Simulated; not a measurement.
# Ba: a listed cell, distorted in several ways

A set of self-consistent runs on Ba under distortions along a subgroup's directions, to map its energy surface near the listed cell.

Computed with an electronic-structure code (DFT PBE, scalar-relativistic, plane waves, PAW, unless a step's input says otherwise).

## Step 1: The system as given

Symmetry: Fm-3m, No. 225, cubic system. Conventional cell: a = 6.465 Å, b = 6.465 Å, c = 6.465 Å, α = 90.00°, β = 90.00°, γ = 90.00°.

Coordinates:

```cif
data_structure
_symmetry_space_group_name_H-M 'P 1'
_symmetry_Int_Tables_number 1
_cell_length_a 4.5717
_cell_length_b 4.5717
_cell_length_c 4.5717
_cell_angle_alpha 60.000
_cell_angle_beta 60.000
_cell_angle_gamma 60.000
_cell_volume 67.56
loop_
_atom_site_label
_atom_site_type_symbol
_atom_site_fract_x
_atom_site_fract_y
_atom_site_fract_z
_atom_site_occupancy
Ba1 Ba 0.00000 0.00000 0.00000 1
```

The structure comes from the Materials Project (structure only).

## Step 2: Strain and moves within a subgroup

The change: strain xx, yy, zz, yz, xz, xy = -1.8, -1.8, -1.8, -6.0, -6.0, -6.0 %.

File input.yaml:

```yaml
crystal:
  lattice:
    - [-0.3879198003, 2.9814869321, 2.9814869321]
    - [2.9814869321, -0.3879198003, 2.9814869321]
    - [2.9814869321, 2.9814869321, -0.3879198003]
  atoms:
    - { symbol: Ba, position: [0.0, 0.0, 0.0] }
basis:
  ecutwfc: 420
kpoints:
  mp_grid: { grid: [9, 9, 9] }
hamiltonian:
  xc: pbe
scf:
  occupations: { method: gaussian, width: 0.1 }
output:
  forces: true
  stress: true
  eigenvalues: true
```

Standard output, cut to the lines that bear on the results:

```text
Warning: RAYON_NUM_THREADS=1 ignored (pool sized by the plan → 1); use --threads N
[...]
Pseudopotentials: kind: paw
Pseudopotential: Ba, paw, valence charge 10, recommended cutoff 420 eV (normal), Ba.paw
Functional definition: PBE
[...]
Crystal: 1 atoms, lattice volume = 63.293 Å³
Basis set: ecut = 420 eV, 1223 PW (Γ), exchange–correlation on 60×60×60 points (8 copies of the dense FFT grid, shifted against one another)
Bands: 9, of which v1, the nominal top of the filled ones, is band 5 counted from 1 (4 counted from 0)
Symmetry: 12 space group operations
Space group: R-3m (ITA 166), of the structure as read, at distance tolerance 4.0e-5 Å
k-points: 85 of 729
[...]
SCF iter   1: F=—  HF=-5949.452272 eV  |F-HF|=—  |Δ(HF+E_count)|=         —  Δρ=1.42e-3  dr2=2.26e-3  ethr=1.77e-3  ⟨swp⟩=7.6  Hψ=7565  notcnv=0
[...]
SCF iter   6: F=-5949.452271 eV  HF=-5949.452271 eV  |F-HF|=3.38e-9  |Δ(HF+E_count)|=   5.80e-8  Δρ=2.65e-6  dr2=3.59e-9  ethr=9.84e-10  ⟨swp⟩=3.4  Hψ=3494  notcnv=0
[...]
SCF converged after 6 iterations
Free energy (F): -5949.452271 eV
[...]
E sigma→0 (E₀):  -5949.447124 eV
Entropy (-TS):   -0.010293 eV (-10.293 meV/atom)
Fermi energy:    5.815050 eV
[...]
--- Forces (eV/Å), atoms counted from 1 ---
  atom   1  Ba     0.00000000    -0.00000000     0.00000000
[...]
--- Stress (GPa, compression-positive) ---
        0.201320       0.812384       0.812384
        0.812384       0.201320       0.812384
        0.812384       0.812384       0.201320
  P = ⅓ Tr σ = 0.2013 GPa (2.013 kbar)
--- Band table (eV; the first three rows and the last of 85) ---
  k-point 0: bands = ["-23.1236", "-8.0806", "-8.0806", "-8.0255", "3.0775", "6.9379", "6.9379", "8.6906", "9.3863"]
[...]
```

Wall time 7 s (1 thread of an Arm CPU, shared host); peak memory 0.33 GiB.

## Step 3: Strain and moves within a subgroup

The change: strain xx, yy, zz, yz, xz, xy = +5.1, +5.1, +2.1, -0.6, -0.6, +0.2 %.

File input.yaml:

```yaml
crystal:
  lattice:
    - [-0.0120901671, 3.3778116614, 3.2808317113]
    - [3.3778116614, -0.0120901671, 3.2808317113]
    - [3.4055479271, 3.4055479271, -0.0398264328]
  atoms:
    - { symbol: Ba, position: [0.0, 0.0, 0.0] }
basis:
  ecutwfc: 420
kpoints:
  mp_grid: { grid: [10, 10, 10] }
hamiltonian:
  xc: pbe
scf:
  occupations: { method: gaussian, width: 0.1 }
output:
  forces: true
  stress: true
  eigenvalues: true
```

Standard output, cut to the lines that bear on the results:

```text
Warning: RAYON_NUM_THREADS=1 ignored (pool sized by the plan → 1); use --threads N
[...]
Pseudopotentials: kind: paw
Pseudopotential: Ba, paw, valence charge 10, recommended cutoff 420 eV (normal), Ba.paw
Functional definition: PBE
[...]
Crystal: 1 atoms, lattice volume = 76.205 Å³
Basis set: ecut = 420 eV, 1455 PW (Γ), exchange–correlation on 64×64×72 points (8 copies of the dense FFT grid, shifted against one another)
Bands: 9, of which v1, the nominal top of the filled ones, is band 5 counted from 1 (4 counted from 0)
Symmetry: 4 space group operations
Space group: C2/m (ITA 12), of the structure as read, at distance tolerance 4.2e-5 Å
k-points: 282 of 1000
[...]
SCF iter   1: F=—  HF=-5949.479839 eV  |F-HF|=—  |Δ(HF+E_count)|=         —  Δρ=1.06e-3  dr2=9.44e-4  ethr=1.77e-3  ⟨swp⟩=7.9  Hψ=25230  notcnv=0
[...]
SCF iter   6: F=-5949.480153 eV  HF=-5949.480153 eV  |F-HF|=1.72e-9  |Δ(HF+E_count)|=   1.24e-7  Δρ=1.68e-6  dr2=2.87e-9  ethr=1.00e-9  ⟨swp⟩=5.7  Hψ=14480  notcnv=0
[...]
SCF converged after 6 iterations
Free energy (F): -5949.480153 eV
[...]
E sigma→0 (E₀):  -5949.476240 eV
Entropy (-TS):   -0.007828 eV (-7.828 meV/atom)
Fermi energy:    4.597304 eV
[...]
--- Forces (eV/Å), atoms counted from 1 ---
  atom   1  Ba     0.00000000     0.00000000     0.00000000
[...]
--- Stress (GPa, compression-positive) ---
       -1.125325      -0.030684       0.093888
       -0.030684      -1.125325       0.093888
        0.093888       0.093888      -1.088682
  P = ⅓ Tr σ = -1.1131 GPa (-11.131 kbar)
--- Band table (eV; the first three rows and the last of 282) ---
  k-point 0: bands = ["-24.6828", "-9.7141", "-9.7101", "-9.7077", "1.9057", "6.0599", "6.1082", "6.2463", "7.2775"]
[...]
```

Wall time 26 s (1 thread of an Arm CPU, shared host); peak memory 0.47 GiB.

## Step 4: Results

| step | case | energy (meV/atom) | pressure (GPa) | largest force (eV/Å) | gap on the mesh (eV) |
| --- | --- | --- | --- | --- | --- |
| 2 | strain and moves within a subgroup | +0.0 | 0.2 | 0.00 | 0.00 |
| 3 | strain and moves within a subgroup | -29.1* | -1.1 | 0.00 | 0.00 |

Energies are counted from step 2, with the smearing taken to zero; a star marks another k mesh, which blurs the difference by a few meV. A gap of 0.00 means a metal on the mesh.

The distorted cells of the listed formula and level are metallic on the mesh. These runs have no spin-orbit coupling; with Ba it would split and shift bands.
